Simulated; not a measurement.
# VF2 (doublet): PBE, r2SCAN, PBE0, B3LYP, wB97M-V, B2PLYP, RPA-PBE over vertical spin and charge gaps, def2-SVP, part 2 of 3

Gaussian basis; def2-SVP, all electrons in the functionals, frozen cores in the correlation of double hybrids and RPA. Earlier steps stand in the parts before.

**13. PBE0, charge 1, triplet**

The input, in.yaml:

```yaml
crystal:
  periodic: [false, false, false]
  atoms:
    - {symbol: V, position_ang: [0.000000, 0.000000, 0.000000]}
    - {symbol: F, position_ang: [0.000000, 0.000000, -1.762800]}
    - {symbol: F, position_ang: [0.000000, 0.000000, 1.762800]}
basis:
  gaussian: {orbitals: def2-SVP}
total_charge: 1
magnetization: {spin_polarized: true, initial_magnetization: 2}
hamiltonian: {xc: {name: PBE0}}
output: {orbitals: {seedname: orbitals}}
```

Started as:

```bash
$ dft run in.yaml --threads 1 --pin off --events-out ev --progress --plain --max-ram 2816MiB --backend cpu
```

Log, cut to the lines that bear on the results:

```text
Functional definition: PBE0
  name "PBE0"
  cite "Adamo & Barone, J. Chem. Phys. 110, 6158 (1999) doi:10.1063/1.478522"
  cite "Perdew, Burke & Ernzerhof, Phys. Rev. Lett. 77, 3865 (1996) doi:10.1103/PhysRevLett.77.3865"
  parent pbe
[...]
602 factors; integrals over basis functions are off by at most 1.7e-3 eV
[...]
mean field -31096.06945920 eV, -1142.7594749525 hartree, gradient 3.9e-6 eV, S^2 2.028434; 4 other end points of the search recorded, 0 dependent functions left out
reference -31096.06953421 eV, -1142.7594777091 hartree; 21, 19 occupied and 38, 40 virtual orbitals, 602 factors
Total energy: -31096.06953421 eV, -1142.7594777091 hartree
```

Run time: 6.5 s. Hardware: 1 thread of AMD EPYC 7R13, shared host.

From the report: ⟨S²⟩ of the determinant 2.028 (pure triplet: 2.00).

From charge 0, doublet: +8.138 eV.

**14. B3LYP, charge 0, doublet**

The input, in.yaml:

```yaml
crystal:
  periodic: [false, false, false]
  atoms:
    - {symbol: V, position_ang: [0.000000, 0.000000, 0.000000]}
    - {symbol: F, position_ang: [0.000000, 0.000000, -1.762800]}
    - {symbol: F, position_ang: [0.000000, 0.000000, 1.762800]}
basis:
  gaussian: {orbitals: def2-SVP}
magnetization: {spin_polarized: true, initial_magnetization: 1}
hamiltonian: {xc: {name: B3LYP}}
```

The command is unchanged.

Log, cut to the lines that bear on the results:

```text
Functional definition: B3LYP
  name "B3LYP"
  cite "Stephens, Devlin, Chabalowski & Frisch, J. Phys. Chem. 98, 11623 (1994) doi:10.1021/j100096a001"
  cite "Becke, Phys. Rev. A 38, 3098 (1988) doi:10.1103/PhysRevA.38.3098"
  cite "Lee, Yang & Parr, Phys. Rev. B 37, 785 (1988) doi:10.1103/PhysRevB.37.785"
  cite "Vosko, Wilk & Nusair, Can. J. Phys. 58, 1200 (1980) doi:10.1139/p80-159"
[...]
602 factors; integrals over basis functions are off by at most 1.7e-3 eV
[...]
mean field -31115.62036290 eV, -1143.4779574117 hartree, gradient 5.2e-7 eV, S^2 1.752217; 6 other end points of the search recorded, 0 dependent functions left out
reference -31115.62062304 eV, -1143.4779669717 hartree; 21, 20 occupied and 38, 39 virtual orbitals, 602 factors
Total energy: -31115.62062304 eV, -1143.4779669717 hartree
```

Wall time 14 s (1 thread of AMD EPYC 7R13, shared host).

From the report: ⟨S²⟩ of the determinant 1.752 (pure doublet: 0.75). The determinant is far from a pure spin state, so its energy mixes those of several spin states (harmless only where they are near-degenerate, as at dissociation).

**15. B3LYP, charge 0, quartet**

in.yaml: that of step 14 with these lines changed.

```diff
@@ -8,3 +8,3 @@
   gaussian: {orbitals: def2-SVP}
-magnetization: {spin_polarized: true, initial_magnetization: 1}
+magnetization: {spin_polarized: true, initial_magnetization: 3}
 hamiltonian: {xc: {name: B3LYP}}
```

The command is unchanged.

Log, cut to the lines that bear on the results:

```text
Functional definition: B3LYP
  name "B3LYP"
  cite "Stephens, Devlin, Chabalowski & Frisch, J. Phys. Chem. 98, 11623 (1994) doi:10.1021/j100096a001"
  cite "Becke, Phys. Rev. A 38, 3098 (1988) doi:10.1103/PhysRevA.38.3098"
  cite "Lee, Yang & Parr, Phys. Rev. B 37, 785 (1988) doi:10.1103/PhysRevB.37.785"
  cite "Vosko, Wilk & Nusair, Can. J. Phys. 58, 1200 (1980) doi:10.1139/p80-159"
[...]
602 factors; integrals over basis functions are off by at most 1.7e-3 eV
[...]
mean field -31116.32065334 eV, -1143.5036926106 hartree, gradient 2.4e-6 eV, S^2 3.760963; 4 other end points of the search recorded, 0 dependent functions left out
reference -31116.32092211 eV, -1143.5037024876 hartree; 22, 19 occupied and 37, 40 virtual orbitals, 602 factors
Total energy: -31116.32092211 eV, -1143.5037024876 hartree
```

It took 6.5 s on 1 thread of AMD EPYC 7R13, shared host.

From the report: ⟨S²⟩ of the determinant 3.761 (pure quartet: 3.75).

From charge 0, doublet: -0.700 eV.

**16. B3LYP, charge 1, singlet**

in.yaml: that of step 15 with these lines changed.

```diff
@@ -8,3 +8,4 @@
   gaussian: {orbitals: def2-SVP}
-magnetization: {spin_polarized: true, initial_magnetization: 3}
+total_charge: 1
+magnetization: {spin_polarized: true, initial_magnetization: 0}
 hamiltonian: {xc: {name: B3LYP}}
```

Same command.

Log, cut to the lines that bear on the results:

```text
Functional definition: B3LYP
  name "B3LYP"
  cite "Stephens, Devlin, Chabalowski & Frisch, J. Phys. Chem. 98, 11623 (1994) doi:10.1021/j100096a001"
  cite "Becke, Phys. Rev. A 38, 3098 (1988) doi:10.1103/PhysRevA.38.3098"
  cite "Lee, Yang & Parr, Phys. Rev. B 37, 785 (1988) doi:10.1103/PhysRevB.37.785"
  cite "Vosko, Wilk & Nusair, Can. J. Phys. 58, 1200 (1980) doi:10.1139/p80-159"
[...]
602 factors; integrals over basis functions are off by at most 1.7e-3 eV
[...]
mean field -31107.04809422 eV, -1143.1629323480 hartree, gradient 1.5e-5 eV, S^2 1.000691; 17 other end points of the search recorded, 0 dependent functions left out
reference -31107.04837515 eV, -1143.1629426722 hartree; 20, 20 occupied and 39, 39 virtual orbitals, 602 factors
Total energy: -31107.04837515 eV, -1143.1629426722 hartree
```

It took 18 s on 1 thread of AMD EPYC 7R13, shared host.

From the report: ⟨S²⟩ of the determinant 1.001 (pure singlet: 0.00). The determinant is far from a pure spin state, so its energy mixes those of several spin states (harmless only where they are near-degenerate, as at dissociation).

From charge 0, doublet: +8.572 eV.

**17. B3LYP, charge 1, triplet**

in.yaml: that of step 16 with these lines changed.

```diff
@@ -9,3 +9,3 @@
 total_charge: 1
-magnetization: {spin_polarized: true, initial_magnetization: 0}
+magnetization: {spin_polarized: true, initial_magnetization: 2}
 hamiltonian: {xc: {name: B3LYP}}
```

The command is unchanged.

Log, cut to the lines that bear on the results:

```text
Functional definition: B3LYP
  name "B3LYP"
  cite "Stephens, Devlin, Chabalowski & Frisch, J. Phys. Chem. 98, 11623 (1994) doi:10.1021/j100096a001"
  cite "Becke, Phys. Rev. A 38, 3098 (1988) doi:10.1103/PhysRevA.38.3098"
  cite "Lee, Yang & Parr, Phys. Rev. B 37, 785 (1988) doi:10.1103/PhysRevB.37.785"
  cite "Vosko, Wilk & Nusair, Can. J. Phys. 58, 1200 (1980) doi:10.1139/p80-159"
[...]
602 factors; integrals over basis functions are off by at most 1.7e-3 eV
[...]
mean field -31107.38141874 eV, -1143.1751817983 hartree, gradient 5.2e-6 eV, S^2 2.023278; 4 other end points of the search recorded, 0 dependent functions left out
reference -31107.38169969 eV, -1143.1751921229 hartree; 21, 19 occupied and 38, 40 virtual orbitals, 602 factors
Total energy: -31107.38169969 eV, -1143.1751921229 hartree
```

Run time: 6.5 s. Hardware: 1 thread of AMD EPYC 7R13, shared host.

From the report: ⟨S²⟩ of the determinant 2.023 (pure triplet: 2.00).

From charge 0, doublet: +8.239 eV.

**18. wB97M-V, charge 0, doublet**

in.yaml: that of step 17 with these lines changed.

```diff
@@ -8,4 +8,4 @@
   gaussian: {orbitals: def2-SVP}
-total_charge: 1
-magnetization: {spin_polarized: true, initial_magnetization: 2}
-hamiltonian: {xc: {name: B3LYP}}
+magnetization: {spin_polarized: true, initial_magnetization: 1}
+hamiltonian: {xc: {name: wB97M-V}}
+output: {forces: true, orbitals: {seedname: orbitals}}
```

Launched as before.

Log:

```text
Functional definition: wB97M-V
  name "wB97M-V"
  cite "Mardirossian & Head-Gordon, J. Chem. Phys. 144, 214110 (2016) doi:10.1063/1.4952647"
  cite "Becke, J. Chem. Phys. 107, 8554 (1997) doi:10.1063/1.475007"
  cite "Vydrov & Van Voorhis, J. Chem. Phys. 133, 244103 (2010) doi:10.1063/1.3521275"
  # Of w^i u^j: cxij and so on, Table III.
  parameter omega = 0.3/bohr
  parameter cx = 0.15
  parameter cx01 = 1.007
  parameter cx10 = 0.259
  parameter css00 = 0.443
  parameter css04 = -1.437
  parameter css10 = -4.535
  parameter css20 = -3.390
  parameter css43 = 4.278
  parameter cos00 = 1.000
  parameter cos10 = 1.358
  parameter cos20 = 2.924
  parameter cos21 = -8.812
  parameter cos60 = -1.390
  parameter cos61 = 9.142
  parameter b = 6.0
  parameter c = 0.01
  gx(w, u) = 1 - cx + cx01*u + cx10*w
  gss(w, u) = css00 + css04*u^4 + css10*w + css20*w^2 + css43*w^4*u^3
  gos(w, u) = cos00 + cos10*w + (cos20 + cos21*u)*w^2 + (cos60 + cos61*u)*w^6
  exchange = spin_sum(e_x_unif_sr(omega)*gx(b97_w, b97_u_x)) + cx*exact_x_sr(omega) + exact_x_lr(omega)
  correlation = spin_sum(e_c_pw_mod_same_spin*gss(b97_w, b97_u_same))
      + integral(e_c_pw_mod_opposite_spin*gos(b97_w_opposite, b97_u_opposite)) + vv10(b, c)
602 factors; integrals over basis functions are off by at most 1.7e-3 eV
104 factors; integrals over basis functions are off by at most 2.0e-4 eV
mean field evaluation 1: about -31102.9691 eV, gradient 4.0e1 eV
mean field evaluation 2: about -30999.6402 eV, gradient 1.8e2 eV
mean field evaluation 4: about -31110.6913 eV, gradient 3.8e0 eV
mean field evaluation 8: about -31110.8228 eV, gradient 7.9e-2 eV
mean field evaluation 16: about -31110.8229 eV, gradient 7.0e-3 eV
mean field evaluation 32: about -31111.8160 eV, gradient 2.8e-5 eV
mean field evaluation 64: about -31111.3707 eV, gradient 5.6e-1 eV
mean field evaluation 96: about -31111.7790 eV, gradient 2.0e0 eV
mean field -31111.88410528 eV, -1143.3406524767 hartree, gradient 3.9e-6 eV, S^2 1.753150; 11 other end points of the search recorded, 0 dependent functions left out
the calculation of the forces begins
reference -31111.88418634 eV, -1143.3406554554 hartree; 21, 20 occupied and 38, 39 virtual orbitals, 602 factors
Total energy: -31111.88418634 eV, -1143.3406554554 hartree
Atom 0 at     0.000000     0.000000     0.000000 Å, force    -0.000000     0.000000     0.000000 eV/Å
Atom 1 at     0.000000     0.000000    -1.762800 Å, force    -0.000000    -0.000000     0.407071 eV/Å
Atom 2 at     0.000000     0.000000     1.762800 Å, force    -0.000000     0.000000    -0.407071 eV/Å
Dipole moment:     0.000000    -0.000000     0.000000 e Å
```

Wall time 61 s (1 thread of AMD EPYC 7R13, shared host); peak memory 0.35 GiB.

From the report: ⟨S²⟩ of the determinant 1.753 (pure doublet: 0.75). The determinant is far from a pure spin state, so its energy mixes those of several spin states (harmless only where they are near-degenerate, as at dissociation).

**19. wB97M-V, charge 0, quartet**

in.yaml: that of step 18 with these lines changed.

```diff
@@ -8,4 +8,4 @@
   gaussian: {orbitals: def2-SVP}
-magnetization: {spin_polarized: true, initial_magnetization: 1}
+magnetization: {spin_polarized: true, initial_magnetization: 3}
 hamiltonian: {xc: {name: wB97M-V}}
-output: {forces: true, orbitals: {seedname: orbitals}}
+output: {orbitals: {seedname: orbitals}}
```

The command is unchanged.

Log, cut to the lines that bear on the results:

```text
Functional definition: wB97M-V
  name "wB97M-V"
  cite "Mardirossian & Head-Gordon, J. Chem. Phys. 144, 214110 (2016) doi:10.1063/1.4952647"
  cite "Becke, J. Chem. Phys. 107, 8554 (1997) doi:10.1063/1.475007"
  cite "Vydrov & Van Voorhis, J. Chem. Phys. 133, 244103 (2010) doi:10.1063/1.3521275"
  # Of w^i u^j: cxij and so on, Table III.
[...]
  gx(w, u) = 1 - cx + cx01*u + cx10*w
[...]
602 factors; integrals over basis functions are off by at most 1.7e-3 eV
104 factors; integrals over basis functions are off by at most 2.0e-4 eV
[...]
mean field -31112.61968809 eV, -1143.3676846462 hartree, gradient 1.9e-5 eV, S^2 3.758084; 2 other end points of the search recorded, 0 dependent functions left out
reference -31112.61978331 eV, -1143.3676881456 hartree; 22, 19 occupied and 37, 40 virtual orbitals, 602 factors
Total energy: -31112.61978331 eV, -1143.3676881456 hartree
```

Wall time 14 s (1 thread of AMD EPYC 7R13, shared host); peak memory 0.34 GiB.

From the report: ⟨S²⟩ of the determinant 3.758 (pure quartet: 3.75).

From charge 0, doublet: -0.736 eV.

**20. wB97M-V, charge 1, singlet**

in.yaml: that of step 19 with these lines changed.

```diff
@@ -8,4 +8,5 @@
   gaussian: {orbitals: def2-SVP}
-magnetization: {spin_polarized: true, initial_magnetization: 3}
+total_charge: 1
+magnetization: {spin_polarized: true, initial_magnetization: 0}
 hamiltonian: {xc: {name: wB97M-V}}
-output: {orbitals: {seedname: orbitals}}
+output: {forces: true, orbitals: {seedname: orbitals}}
```

Same command.

Log:

```text
Functional definition: wB97M-V
  name "wB97M-V"
  cite "Mardirossian & Head-Gordon, J. Chem. Phys. 144, 214110 (2016) doi:10.1063/1.4952647"
  cite "Becke, J. Chem. Phys. 107, 8554 (1997) doi:10.1063/1.475007"
  cite "Vydrov & Van Voorhis, J. Chem. Phys. 133, 244103 (2010) doi:10.1063/1.3521275"
  # Of w^i u^j: cxij and so on, Table III.
  parameter omega = 0.3/bohr
  parameter cx = 0.15
  parameter cx01 = 1.007
  parameter cx10 = 0.259
  parameter css00 = 0.443
  parameter css04 = -1.437
  parameter css10 = -4.535
  parameter css20 = -3.390
  parameter css43 = 4.278
  parameter cos00 = 1.000
  parameter cos10 = 1.358
  parameter cos20 = 2.924
  parameter cos21 = -8.812
  parameter cos60 = -1.390
  parameter cos61 = 9.142
  parameter b = 6.0
  parameter c = 0.01
  gx(w, u) = 1 - cx + cx01*u + cx10*w
  gss(w, u) = css00 + css04*u^4 + css10*w + css20*w^2 + css43*w^4*u^3
  gos(w, u) = cos00 + cos10*w + (cos20 + cos21*u)*w^2 + (cos60 + cos61*u)*w^6
  exchange = spin_sum(e_x_unif_sr(omega)*gx(b97_w, b97_u_x)) + cx*exact_x_sr(omega) + exact_x_lr(omega)
  correlation = spin_sum(e_c_pw_mod_same_spin*gss(b97_w, b97_u_same))
      + integral(e_c_pw_mod_opposite_spin*gos(b97_w_opposite, b97_u_opposite)) + vv10(b, c)
602 factors; integrals over basis functions are off by at most 1.7e-3 eV
104 factors; integrals over basis functions are off by at most 2.0e-4 eV
mean field evaluation 1: about -31078.1356 eV, gradient 6.9e1 eV
mean field evaluation 2: about -30540.5835 eV, gradient 3.2e2 eV
mean field evaluation 4: about -31098.7664 eV, gradient 9.8e0 eV
mean field evaluation 8: about -31101.8982 eV, gradient 6.3e0 eV
mean field evaluation 16: about -31102.8010 eV, gradient 7.8e-4 eV
mean field evaluation 32: about -31103.2602 eV, gradient 4.8e-3 eV
mean field evaluation 64: about -31102.8681 eV, gradient 4.2e0 eV
mean field -31103.26017747 eV, -1143.0237289749 hartree, gradient 8.7e-6 eV, S^2 1.000552; 6 other end points of the search recorded, 0 dependent functions left out
the calculation of the forces begins
reference -31103.26029219 eV, -1143.0237331909 hartree; 20, 20 occupied and 39, 39 virtual orbitals, 602 factors
Total energy: -31103.26029219 eV, -1143.0237331909 hartree
Atom 0 at     0.000000     0.000000     0.000000 Å, force    -0.000000    -0.000000     0.000000 eV/Å
Atom 1 at     0.000000     0.000000    -1.762800 Å, force    -0.000000    -0.000000     2.951603 eV/Å
Atom 2 at     0.000000     0.000000     1.762800 Å, force    -0.000000     0.000000    -2.951603 eV/Å
Dipole moment:     0.000000    -0.000000     0.000000 e Å
```

It took 30 s on 1 thread of AMD EPYC 7R13, shared host; peak memory 0.35 GiB.

From the report: ⟨S²⟩ of the determinant 1.001 (pure singlet: 0.00). The determinant is far from a pure spin state, so its energy mixes those of several spin states (harmless only where they are near-degenerate, as at dissociation).

From charge 0, doublet: +8.624 eV.

**21. wB97M-V, charge 1, triplet**

in.yaml: that of step 20 with these lines changed.

```diff
@@ -9,4 +9,4 @@
 total_charge: 1
-magnetization: {spin_polarized: true, initial_magnetization: 0}
+magnetization: {spin_polarized: true, initial_magnetization: 2}
 hamiltonian: {xc: {name: wB97M-V}}
-output: {forces: true, orbitals: {seedname: orbitals}}
+output: {orbitals: {seedname: orbitals}}
```

Same command.

Log, cut to the lines that bear on the results:

```text
Functional definition: wB97M-V
  name "wB97M-V"
  cite "Mardirossian & Head-Gordon, J. Chem. Phys. 144, 214110 (2016) doi:10.1063/1.4952647"
  cite "Becke, J. Chem. Phys. 107, 8554 (1997) doi:10.1063/1.475007"
  cite "Vydrov & Van Voorhis, J. Chem. Phys. 133, 244103 (2010) doi:10.1063/1.3521275"
  # Of w^i u^j: cxij and so on, Table III.
[...]
  gx(w, u) = 1 - cx + cx01*u + cx10*w
[...]
602 factors; integrals over basis functions are off by at most 1.7e-3 eV
104 factors; integrals over basis functions are off by at most 2.0e-4 eV
[...]
mean field -31103.73755167 eV, -1143.0412721533 hartree, gradient 2.6e-6 eV, S^2 2.018785; 4 other end points of the search recorded, 0 dependent functions left out
reference -31103.73766645 eV, -1143.0412763713 hartree; 21, 19 occupied and 38, 40 virtual orbitals, 602 factors
Total energy: -31103.73766645 eV, -1143.0412763713 hartree
```

Wall time 29 s (1 thread of AMD EPYC 7R13, shared host); peak memory 0.35 GiB.

From the report: ⟨S²⟩ of the determinant 2.019 (pure triplet: 2.00).

From charge 0, doublet: +8.147 eV.

**22. B2PLYP, charge 0, doublet**

The input, in.yaml:

```yaml
crystal:
  periodic: [false, false, false]
  atoms:
    - {symbol: V, position_ang: [0.000000, 0.000000, 0.000000]}
    - {symbol: F, position_ang: [0.000000, 0.000000, -1.762800]}
    - {symbol: F, position_ang: [0.000000, 0.000000, 1.762800]}
basis:
  gaussian: {orbitals: def2-SVP}
magnetization: {spin_polarized: true, initial_magnetization: 1}
hamiltonian: {xc: {name: B2PLYP}}
correlation: {electrons: outside_noble_gas}
```

Same command.

Log, cut to the lines that bear on the results:

```text
Functional definition: B2PLYP
  name "B2PLYP"
  cite "Grimme, J. Chem. Phys. 124, 034108 (2006) doi:10.1063/1.2148954"
  cite "Becke, Phys. Rev. A 38, 3098 (1988) doi:10.1103/PhysRevA.38.3098"
  cite "Lee, Yang & Parr, Phys. Rev. B 37, 785 (1988) doi:10.1103/PhysRevB.37.785"
[...]
602 factors; integrals over basis functions are off by at most 1.7e-3 eV
[...]
mean field -31099.64427854 eV, -1142.8908471403 hartree, gradient 1.2e-6 eV, S^2 1.754451; 13 other end points of the search recorded, 0 dependent functions left out
11 core orbitals not correlated: weight in the atoms' cores, before any rotation towards them, 0.985 or more for the frozen orbitals, at most 0.013 for the correlated occupied ones
reference -31099.64444716 eV, -1142.8908533372 hartree; 10, 9 occupied and 38, 39 virtual orbitals, 602 factors
second order -15.35394061 eV of doubles, -0.00000000 eV of singles
Total energy: -31103.79001113 eV, -1143.0432000029 hartree
```

It took 21 s on 1 thread of AMD EPYC 7R13, shared host.

From the report: ⟨S²⟩ of the determinant 1.754 (pure doublet: 0.75). The determinant is far from a pure spin state, so its energy mixes those of several spin states (harmless only where they are near-degenerate, as at dissociation).

**23. B2PLYP, charge 0, quartet**

in.yaml: that of step 22 with these lines changed.

```diff
@@ -8,3 +8,3 @@
   gaussian: {orbitals: def2-SVP}
-magnetization: {spin_polarized: true, initial_magnetization: 1}
+magnetization: {spin_polarized: true, initial_magnetization: 3}
 hamiltonian: {xc: {name: B2PLYP}}
```

Same command.

Log, cut to the lines that bear on the results:

```text
Functional definition: B2PLYP
  name "B2PLYP"
  cite "Grimme, J. Chem. Phys. 124, 034108 (2006) doi:10.1063/1.2148954"
  cite "Becke, Phys. Rev. A 38, 3098 (1988) doi:10.1103/PhysRevA.38.3098"
  cite "Lee, Yang & Parr, Phys. Rev. B 37, 785 (1988) doi:10.1103/PhysRevB.37.785"
[...]
602 factors; integrals over basis functions are off by at most 1.7e-3 eV
[...]
mean field -31100.46023094 eV, -1142.9208328380 hartree, gradient 1.5e-6 eV, S^2 3.760310; 6 other end points of the search recorded, 0 dependent functions left out
11 core orbitals not correlated: weight in the atoms' cores, before any rotation towards them, 0.984 or more for the frozen orbitals, at most 0.014 for the correlated occupied ones
reference -31100.46040549 eV, -1142.9208392527 hartree; 11, 8 occupied and 37, 40 virtual orbitals, 602 factors
second order -15.14842874 eV of doubles, -0.00000000 eV of singles
Total energy: -31104.55048125 eV, -1143.0711467645 hartree
```

It took 8.5 s on 1 thread of AMD EPYC 7R13, shared host.

From the report: ⟨S²⟩ of the determinant 3.760 (pure quartet: 3.75).

From charge 0, doublet: -0.760 eV.

**24. B2PLYP, charge 1, singlet**

in.yaml: that of step 23 with these lines changed.

```diff
@@ -8,3 +8,4 @@
   gaussian: {orbitals: def2-SVP}
-magnetization: {spin_polarized: true, initial_magnetization: 3}
+total_charge: 1
+magnetization: {spin_polarized: true, initial_magnetization: 0}
 hamiltonian: {xc: {name: B2PLYP}}
```

The command is unchanged.

Log, cut to the lines that bear on the results:

```text
Functional definition: B2PLYP
  name "B2PLYP"
  cite "Grimme, J. Chem. Phys. 124, 034108 (2006) doi:10.1063/1.2148954"
  cite "Becke, Phys. Rev. A 38, 3098 (1988) doi:10.1103/PhysRevA.38.3098"
  cite "Lee, Yang & Parr, Phys. Rev. B 37, 785 (1988) doi:10.1103/PhysRevB.37.785"
[...]
602 factors; integrals over basis functions are off by at most 1.7e-3 eV
[...]
mean field -31090.88699157 eV, -1142.5690227800 hartree, gradient 1.4e-6 eV, S^2 1.001478; 11 other end points of the search recorded, 0 dependent functions left out
11 core orbitals not correlated: weight in the atoms' cores, before any rotation towards them, 0.992 or more for the frozen orbitals, at most 0.007 for the correlated occupied ones
reference -31090.88716451 eV, -1142.5690291355 hartree; 9, 9 occupied and 39, 39 virtual orbitals, 602 factors
second order -17.22041737 eV of doubles, -0.00000000 eV of singles
Total energy: -31095.53667720 eV, -1142.7398955754 hartree
```

It took 15 s on 1 thread of AMD EPYC 7R13, shared host.

From the report: ⟨S²⟩ of the determinant 1.001 (pure singlet: 0.00). The determinant is far from a pure spin state, so its energy mixes those of several spin states (harmless only where they are near-degenerate, as at dissociation).

From charge 0, doublet: +8.253 eV.

(Continued in part 3 of 3.)
